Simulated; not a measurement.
# GeBrF: single points with varied inputs

Aim: run GeBrF under a spread of inputs, and see what each costs and gives.

Computed with an electronic-structure code, Gaussian basis. Level: the settings change from run to run.

## Step 1: The geometry

The geometry comes from an earlier relaxation with PBE0-D4 in a triple-zeta def2 set; it is a stationary point.

3 atoms, charge 0, spin multiplicity 1.

Atoms are counted from 1 here; the program's logs count them from 0.

Bond lengths: F1–Ge2 1.749 Å, Ge2–Br3 2.341 Å. Angles: F1–Ge2–Br3 98.7°.

## Step 2: revPBE/def2-SVP

Set apart from the defaults: charge -1, multiplicity 2, D3(BJ) with three-body dispersion, the search for lower states set to off.

Input file in.yaml:

```yaml
crystal:
  periodic: [false, false, false]
  atoms:
    - {symbol: F, position_ang: [-0.740074, 1.253225, -0.277336]}
    - {symbol: Ge, position_ang: [-0.658657, -0.488357, -0.410040]}
    - {symbol: Br, position_ang: [1.387730, -0.829667, 0.674176]}
basis:
  gaussian: {orbitals: def2-SVP}
total_charge: -1
magnetization: {spin_polarized: true, initial_magnetization: 1}
hamiltonian: {xc: {name: revPBE}, dispersion: d3bjatm}
scf: {lower_state_search: off}
output: {forces: true}
```

Launch:

```sh
$ dft run in.yaml --threads 4 --pin off --events-out ev --progress --plain --max-ram 10444MiB
```

The program printed:

```text
Functional definition: revPBE
  name "revPBE"
  cite "Zhang & Yang, Phys. Rev. Lett. 80, 890 (1998) doi:10.1103/PhysRevLett.80.890"
  cite "Perdew, Burke & Ernzerhof, Phys. Rev. Lett. 77, 3865 (1996) doi:10.1103/PhysRevLett.77.3865"
  parameter kappa = 1.245
  parameter beta = 0.06672455060314922
  exchange = pbe_x(kappa = kappa, mu = beta*pi^2/3)
  correlation = pbe_c(beta = beta)
these checks for a lower state are left out or cut short: stability, starts, cluster_reference, orbital_swaps, neighbouring_geometries, increment
844 factors; their error is unknown
mean field evaluation 1: about -129252.8013 eV, gradient 2.6e1 eV
mean field evaluation 2: about -129248.7758 eV, gradient 4.4e1 eV
mean field evaluation 4: about -129255.1004 eV, gradient 2.4e0 eV
mean field evaluation 8: about -129255.0275 eV, gradient 4.9e-2 eV
mean field evaluation 16: about -129255.0275 eV, gradient 1.5e-5 eV
mean field -129255.02753504 eV, -4750.0346497084 hartree, gradient 2.7e-6 eV, S^2 0.752789; 0 other end points of the search recorded, 0 dependent functions left out
the calculation of the forces begins
reference -129255.02756922 eV, -4750.0346509644 hartree; 39, 38 occupied and 39, 40 virtual orbitals, 844 factors
Total energy: -129255.15806613 eV, -4750.0394466375 hartree
Atom 0 at    -0.740074     1.253225    -0.277336 Å, force    -0.123683     2.421178     0.178749 eV/Å
Atom 1 at    -0.658657    -0.488357    -0.410040 Å, force    -1.768227    -2.096700    -1.180210 eV/Å
Atom 2 at     1.387730    -0.829667     0.674176 Å, force     1.891909    -0.324477     1.001462 eV/Å
Dipole moment:     0.254027    -0.151051     0.123529 e Å
Checks for a lower state left out: stability, starts, cluster_reference, orbital_swaps, neighbouring_geometries, increment
```

It took 0.6 s on 4 threads of Arm Neoverse V1, shared host.

Largest force 2.986 eV/Å, ⟨S²⟩ 0.753.

## Step 3: BHLYP/def2-mTZVPP

Set apart from the defaults: a grid of angular degree 11.

Input file in.yaml:

```yaml
crystal:
  periodic: [false, false, false]
  atoms:
    - {symbol: F, position_ang: [-0.740074, 1.253225, -0.277336]}
    - {symbol: Ge, position_ang: [-0.658657, -0.488357, -0.410040]}
    - {symbol: Br, position_ang: [1.387730, -0.829667, 0.674176]}
basis:
  gaussian: {orbitals: def2-mTZVPP, final_grid: {core_spheres: 5, valence_spheres: 4, degree: 11}}
hamiltonian: {xc: {name: BHLYP}}
output: {forces: true}
```

Launched as before.

The program printed, shortened:

```text
Functional definition: BHLYP
  name "BHLYP"
  cite "Becke, J. Chem. Phys. 98, 1372 (1993) doi:10.1063/1.464304"
  cite "Becke, Phys. Rev. A 38, 3098 (1988) doi:10.1103/PhysRevA.38.3098"
  cite "Lee, Yang & Parr, Phys. Rev. B 37, 785 (1988) doi:10.1103/PhysRevB.37.785"
[...]
866 factors; integrals over basis functions are off by at most 8.3e-4 eV
[...]
mean field -129282.93272914 eV, -4751.0601466768 hartree, gradient 2.3e-5 eV, S^2 0.000000; 0 other end points of the search recorded, 0 dependent functions left out
[...]
reference -129282.93286552 eV, -4751.0601516886 hartree; 38, 38 occupied and 58, 58 virtual orbitals, 866 factors
Total energy: -129282.93286552 eV, -4751.0601516886 hartree
Atom 0 at    -0.740074     1.253225    -0.277336 Å, force     0.044223    -0.035270     0.020592 eV/Å
Atom 1 at    -0.658657    -0.488357    -0.410040 Å, force    -0.135265     0.014221    -0.072514 eV/Å
Atom 2 at     1.387730    -0.829667     0.674176 Å, force     0.091042     0.021048     0.051923 eV/Å
Dipole moment:    -0.339172    -0.340752    -0.220131 e Å
```

Run time: 0.85 s. Hardware: 4 threads of Arm Neoverse V1, shared host.

Largest force 0.154 eV/Å, dipole 2.54 D.

## Step 4: B2PLYP/def2-SVPD

Options: high accuracy, the search for lower states set to off.

Edit in.yaml of step 3 so:

```diff
@@ -7,4 +7,6 @@
 basis:
-  gaussian: {orbitals: def2-mTZVPP, final_grid: {core_spheres: 5, valence_spheres: 4, degree: 11}}
-hamiltonian: {xc: {name: BHLYP}}
+  gaussian: {orbitals: def2-SVPD}
+hamiltonian: {xc: {name: B2PLYP}}
+accuracy: high
+scf: {lower_state_search: off}
 output: {forces: true}
```

The command is unchanged.

The program printed, shortened:

```text
Functional definition: B2PLYP
  name "B2PLYP"
  cite "Grimme, J. Chem. Phys. 124, 034108 (2006) doi:10.1063/1.2148954"
  cite "Becke, Phys. Rev. A 38, 3098 (1988) doi:10.1103/PhysRevA.38.3098"
  cite "Lee, Yang & Parr, Phys. Rev. B 37, 785 (1988) doi:10.1103/PhysRevB.37.785"
[...]
1843 factors; integrals over basis functions are off by at most 4.6e-9 eV
[...]
mean field -129237.72005182 eV, -4749.3986114316 hartree, gradient 7.0e-8 eV, S^2 0.000000; 0 other end points of the search recorded, 0 dependent functions left out
19 core orbitals not correlated: weight in the atoms' cores, before any rotation towards them, 1.000 or more for the frozen orbitals, at most 0.000 for the correlated occupied ones
reference -129237.72007137 eV, -4749.3986121498 hartree; 19, 19 occupied and 64, 64 virtual orbitals, 1843 factors
second order -21.21434985 eV of doubles, -0.00000000 eV of singles
[...]
Total energy: -129243.44794583 eV, -4749.6091076537 hartree
Atom 0 at    -0.740074     1.253225    -0.277336 Å, force    -0.042194     0.746069     0.052848 eV/Å
Atom 1 at    -0.658657    -0.488357    -0.410040 Å, force    -0.231582    -0.694181    -0.197267 eV/Å
Atom 2 at     1.387730    -0.829667     0.674176 Å, force     0.273776    -0.051889     0.144419 eV/Å
Dipole moment:    -0.279455    -0.321537    -0.185523 e Å
Checks for a lower state left out: starts, cluster_reference, orbital_swaps, neighbouring_geometries, increment
```

Wall time 9.5 s (4 threads of Arm Neoverse V1, shared host); peak memory 0.5 GiB.

Largest force 0.758 eV/Å, dipole 2.23 D.

## Step 5: wB97/cc-pVTZ

This run has atoms shaken by 0.15 Å.

Input file in.yaml:

```yaml
crystal:
  periodic: [false, false, false]
  atoms:
    - {symbol: F, position_ang: [-0.869623, 1.434536, -0.562615]}
    - {symbol: Ge, position_ang: [-0.638607, -0.564027, -0.353528]}
    - {symbol: Br, position_ang: [1.202366, -0.896619, 0.602109]}
basis:
  gaussian: {orbitals: cc-pVTZ}
hamiltonian: {xc: {name: wB97}}
output: {forces: true}
```

Same command.

The program printed, shortened:

```text
Functional definition: wB97
  name "wB97"
  cite "Chai & Head-Gordon, J. Chem. Phys. 128, 084106 (2008) doi:10.1063/1.2834918"
  cite "Becke, J. Chem. Phys. 107, 8554 (1997) doi:10.1063/1.475007"
[...]
  # The coefficients of nought are those of the uniform gas.
[...]
      + integral(e_c_pw_opposite_spin*poly(b97_u_opposite, 1, cos1, cos2, cos3, cos4))
877 factors; their error is unknown
207 factors; integrals over basis functions are off by at most 1.1e-4 eV
[...]
mean field -129293.70054319 eV, -4751.4558565443 hartree, gradient 3.0e-5 eV, S^2 0.000000; 0 other end points of the search recorded, 0 dependent functions left out
[...]
reference -129293.70053568 eV, -4751.4558562685 hartree; 38, 38 occupied and 78, 78 virtual orbitals, 877 factors
Total energy: -129293.70053568 eV, -4751.4558562685 hartree
Atom 0 at    -0.869623     1.434536    -0.562615 Å, force     0.715658    -3.151975     0.509230 eV/Å
Atom 1 at    -0.638607    -0.564027    -0.353528 Å, force    -4.352023     3.427533    -2.379464 eV/Å
Atom 2 at     1.202366    -0.896619     0.602109 Å, force     3.636365    -0.275558     1.870234 eV/Å
Dipole moment:     0.138667    -0.673238     0.101517 e Å
```

It took 2.7 s on 4 threads of Arm Neoverse V1, shared host.

Largest force 6.029 eV/Å, dipole 3.34 D.

## Step 6: BHLYP/def2-SVP

Set apart from the defaults: density fitting with cc-pVTZ-jkfit.

Input file in.yaml:

```yaml
crystal:
  periodic: [false, false, false]
  atoms:
    - {symbol: F, position_ang: [-0.740074, 1.253225, -0.277336]}
    - {symbol: Ge, position_ang: [-0.658657, -0.488357, -0.410040]}
    - {symbol: Br, position_ang: [1.387730, -0.829667, 0.674176]}
basis:
  gaussian: {orbitals: def2-SVP, fitting: {mean_field: cc-pVTZ-jkfit}}
hamiltonian: {xc: {name: BHLYP}}
output: {forces: true}
```

Launched as before.

The program printed, shortened:

```text
Functional definition: BHLYP
  name "BHLYP"
  cite "Becke, J. Chem. Phys. 98, 1372 (1993) doi:10.1063/1.464304"
  cite "Becke, Phys. Rev. A 38, 3098 (1988) doi:10.1103/PhysRevA.38.3098"
  cite "Lee, Yang & Parr, Phys. Rev. B 37, 785 (1988) doi:10.1103/PhysRevB.37.785"
[...]
493 factors; integrals over basis functions are off by at most 7.0e-2 eV
[...]
mean field -129263.90000616 eV, -4750.3607070081 hartree, gradient 3.9e-5 eV, S^2 0.000000; 0 other end points of the search recorded, 0 dependent functions left out
[...]
reference -129263.90013697 eV, -4750.3607118151 hartree; 38, 38 occupied and 40, 40 virtual orbitals, 493 factors
Total energy: -129263.90013697 eV, -4750.3607118151 hartree
Atom 0 at    -0.740074     1.253225    -0.277336 Å, force     0.004098    -0.268479    -0.025080 eV/Å
Atom 1 at    -0.658657    -0.488357    -0.410040 Å, force    -0.049878     0.283307     0.001556 eV/Å
Atom 2 at     1.387730    -0.829667     0.674176 Å, force     0.045780    -0.014828     0.023523 eV/Å
Dipole moment:    -0.302538    -0.329964    -0.199002 e Å
```

Run time: 0.6 s. Hardware: 4 threads of Arm Neoverse V1, shared host.

Largest force 0.288 eV/Å, dipole 2.35 D.

## Step 7: B97/aug-cc-pVTZ

Set apart from the defaults: charge +1, multiplicity 2, density fitting with cc-pVTZ-jkfit, a grid of angular degree 23, a point charge of 0.50 e beside it, high accuracy.

Edit in.yaml of step 6 so:

```diff
@@ -7,4 +7,7 @@
 basis:
-  gaussian: {orbitals: def2-SVP, fitting: {mean_field: cc-pVTZ-jkfit}}
-hamiltonian: {xc: {name: BHLYP}}
+  gaussian: {orbitals: aug-cc-pVTZ, fitting: {mean_field: cc-pVTZ-jkfit}, final_grid: {core_spheres: 8, valence_spheres: 7, degree: 23}, point_charges: [{charge: 0.50, position_ang: [5.501, 0.607, 0.124]}]}
+total_charge: 1
+magnetization: {spin_polarized: true, initial_magnetization: 1}
+hamiltonian: {xc: {name: B97}}
+accuracy: high
 output: {forces: true}
```

Same command.

The program printed, shortened:

```text
Functional definition: B97
  name "B97"
  cite "Becke, J. Chem. Phys. 107, 8554 (1997) doi:10.1063/1.475007"
[...]
      + integral(e_c_pw_opposite_spin*poly(b97_u_opposite, cos0, cos1, cos2))
493 factors; integrals over basis functions are off by at most 8.4e-1 eV
[...]
mean field -129268.42508961 eV, -4750.5270007575 hartree, gradient 5.1e-8 eV, S^2 0.757325; 4 other end points of the search recorded, 0 dependent functions left out
[...]
reference -129268.42509211 eV, -4750.5270008496 hartree; 38, 37 occupied and 126, 127 virtual orbitals, 493 factors
Total energy: -129268.42509211 eV, -4750.5270008496 hartree
Atom 0 at    -0.740074     1.253225    -0.277336 Å, force    -0.390520    -1.239353    -0.340867 eV/Å
Atom 1 at    -0.658657    -0.488357    -0.410040 Å, force     0.442576     1.592556     0.434757 eV/Å
Atom 2 at     1.387730    -0.829667     0.674176 Å, force    -0.272605    -0.420397    -0.078033 eV/Å
Dipole moment:    -0.543799    -0.413162    -0.281336 e Å
```

Run time: 6 s. Hardware: 4 threads of Arm Neoverse V1, shared host; peak memory 0.34 GiB.

Largest force 1.709 eV/Å, ⟨S²⟩ 0.757.

## Step 8: PBEsol/aug-cc-pVTZ

Options: density fitting with cc-pVTZ-jkfit, D3(BJ) dispersion.

Input file in.yaml:

```yaml
crystal:
  periodic: [false, false, false]
  atoms:
    - {symbol: F, position_ang: [-0.740074, 1.253225, -0.277336]}
    - {symbol: Ge, position_ang: [-0.658657, -0.488357, -0.410040]}
    - {symbol: Br, position_ang: [1.387730, -0.829667, 0.674176]}
basis:
  gaussian: {orbitals: aug-cc-pVTZ, fitting: {mean_field: cc-pVTZ-jkfit}}
hamiltonian: {xc: {name: PBEsol}, dispersion: d3bj}
output: {forces: true}
```

The command is unchanged.

The program printed, shortened:

```text
Functional definition: PBEsol
  name "PBEsol"
  cite "Perdew et al., Phys. Rev. Lett. 100, 136406 (2008) doi:10.1103/PhysRevLett.100.136406"
  cite "Perdew, Burke & Ernzerhof, Phys. Rev. Lett. 77, 3865 (1996) doi:10.1103/PhysRevLett.77.3865"
  parent pbesol
[...]
493 factors; integrals over basis functions are off by at most 8.4e-1 eV
[...]
mean field -129171.76534210 eV, -4746.9748205550 hartree, gradient 1.3e-5 eV, S^2 0.000000; 0 other end points of the search recorded, 0 dependent functions left out
[...]
reference -129171.76538716 eV, -4746.9748222110 hartree; 38, 38 occupied and 126, 126 virtual orbitals, 493 factors
Total energy: -129171.79218241 eV, -4746.9758069183 hartree
Atom 0 at    -0.740074     1.253225    -0.277336 Å, force    -0.028389     0.348589     0.019949 eV/Å
Atom 1 at    -0.658657    -0.488357    -0.410040 Å, force    -0.019500    -0.330311    -0.044275 eV/Å
Atom 2 at     1.387730    -0.829667     0.674176 Å, force     0.047889    -0.018279     0.024325 eV/Å
Dipole moment:    -0.251956    -0.284487    -0.166717 e Å
```

It took 1.3 s on 4 threads of Arm Neoverse V1, shared host.

Largest force 0.350 eV/Å, dipole 1.99 D.

## Step 9: HSE06/aug-pcseg-2

Options: coordinates scaled by 0.92, D3(BJ) dispersion.

Input file in.yaml:

```yaml
crystal:
  periodic: [false, false, false]
  atoms:
    - {symbol: F, position_ang: [-0.680868, 1.152967, -0.255149]}
    - {symbol: Ge, position_ang: [-0.605964, -0.449288, -0.377237]}
    - {symbol: Br, position_ang: [1.276712, -0.763294, 0.620242]}
basis:
  gaussian: {orbitals: aug-pcseg-2}
hamiltonian: {xc: {name: HSE06}, dispersion: d3bj}
```

The command is unchanged.

The program printed, shortened:

```text
Functional definition: HSE06
  name "HSE06"
  cite "Heyd, Scuseria & Ernzerhof, J. Chem. Phys. 118, 8207 (2003) doi:10.1063/1.1564060"
  cite "Krukau, Vydrov, Izmaylov & Scuseria, J. Chem. Phys. 125, 224106 (2006) doi:10.1063/1.2404663"
  cite "Heyd & Scuseria, J. Chem. Phys. 120, 7274 (2004) doi:10.1063/1.1668634"
  cite "Ernzerhof & Perdew, J. Chem. Phys. 109, 3313 (1998) doi:10.1063/1.476928"
  cite "Perdew, Burke & Ernzerhof, Phys. Rev. Lett. 77, 3865 (1996) doi:10.1103/PhysRevLett.77.3865"
  parent pbe
[...]
  # The whole range is PBE's own exchange, as in plane waves. The composition of these papers is wPBEh.
[...]
1142 factors; their error is unknown
50 factors; integrals over basis functions are off by at most 3.2e-4 eV
[...]
mean field -129268.67633055 eV, -4750.5362336917 hartree, gradient 1.8e-5 eV, S^2 0.000000; 0 other end points of the search recorded, 0 dependent functions left out
reference -129268.67637878 eV, -4750.5362354641 hartree; 38, 38 occupied and 126, 126 virtual orbitals, 1142 factors
Total energy: -129268.72640105 eV, -4750.5380737489 hartree
```

Wall time 2.5 s (4 threads of Arm Neoverse V1, shared host); peak memory 0.45 GiB.

## Step 10: PBE-QIDH/aug-pcseg-2

Options: coordinates scaled by 1.05, a grid of angular degree 23.

Input file in.yaml:

```yaml
crystal:
  periodic: [false, false, false]
  atoms:
    - {symbol: F, position_ang: [-0.777078, 1.315886, -0.291202]}
    - {symbol: Ge, position_ang: [-0.691590, -0.512774, -0.430542]}
    - {symbol: Br, position_ang: [1.457117, -0.871150, 0.707885]}
basis:
  gaussian: {orbitals: aug-pcseg-2, final_grid: {core_spheres: 8, valence_spheres: 7, degree: 23}}
hamiltonian: {xc: {name: PBE-QIDH}}
output: {forces: true}
```

Same command.

The program printed, shortened:

```text
Functional definition: PBE-QIDH
  name "PBE-QIDH"
  cite "Brémond, Sancho-García, Pérez-Jiménez & Adamo, J. Chem. Phys. 141, 031101 (2014) doi:10.1063/1.4890314"
  cite "Perdew, Burke & Ernzerhof, Phys. Rev. Lett. 77, 3865 (1996) doi:10.1103/PhysRevLett.77.3865"
[...]
1083 factors; integrals over basis functions are off by at most 9.3e-4 eV
[...]
mean field -129242.71353023 eV, -4749.5821183782 hartree, gradient 5.4e-6 eV, S^2 0.000000; 0 other end points of the search recorded, 0 dependent functions left out
19 core orbitals not correlated: weight in the atoms' cores, before any rotation towards them, 1.000 or more for the frozen orbitals, at most 0.000 for the correlated occupied ones
reference -129242.71354638 eV, -4749.5821189717 hartree; 19, 19 occupied and 126, 126 virtual orbitals, 1083 factors
second order -19.57688067 eV of doubles, -0.00000000 eV of singles
[...]
Total energy: -129249.23917327 eV, -4749.8219313367 hartree
Atom 0 at    -0.777078     1.315886    -0.291202 Å, force     0.128201    -2.247089    -0.158564 eV/Å
Atom 1 at    -0.691590    -0.512774    -0.430542 Å, force     1.118334     2.019479     0.816998 eV/Å
Atom 2 at     1.457117    -0.871150     0.707885 Å, force    -1.246535     0.227610    -0.658434 eV/Å
Dipole moment:    -0.395299    -0.396787    -0.256523 e Å
```

Run time: 6 s. Hardware: 4 threads of Arm Neoverse V1, shared host; peak memory 0.55 GiB.

Largest force 2.449 eV/Å, dipole 2.96 D.

## Step 11: All runs side by side

```
               level  charge  multiplicity               geometry  functions  energy (eV)    time
     revPBE/def2-SVP      -1             2                relaxed         78  -129255.158   0.6 s
   BHLYP/def2-mTZVPP       0             1                relaxed         96  -129282.933  0.85 s
    B2PLYP/def2-SVPD       0             1                relaxed        102  -129243.448   9.5 s
        wB97/cc-pVTZ       0             1                 shaken        116  -129293.701   2.7 s
      BHLYP/def2-SVP       0             1                relaxed         78  -129263.900   0.6 s
     B97/aug-cc-pVTZ       1             2  relaxed, point charge        164  -129268.425     6 s
  PBEsol/aug-cc-pVTZ       0             1                relaxed        164  -129171.792   1.3 s
   HSE06/aug-pcseg-2       0             1                 scaled        164  -129268.726   2.5 s
PBE-QIDH/aug-pcseg-2       0             1                 scaled        164  -129249.239     6 s
```

## Step 12: Summary of results

| quantity | value |
| --- | --- |
| runs | 9 |
| quickest | revPBE/def2-SVP, 0.6 s |
| slowest | B2PLYP/def2-SVPD, 9.5 s |
| spread of total energies, same state and geometry | 111.1 eV |
| dipole, same state and geometry | 1.99 to 2.54 D |

In words: B2PLYP/def2-SVPD took 16 times as long as revPBE/def2-SVP. The jobs differ in tasks and options as well as level. The totals spread over 111 eV; they can't be compared across methods or bases. At the PBE0-D4/def2-TZVP geometry and in the same state, runs without warnings or point charges leave forces up to 0.76 eV/Å (B2PLYP/def2-SVPD), against 6.0 eV/Å where the atoms were moved. At that geometry and state the dipole changes by 27 % between the lowest and highest value.
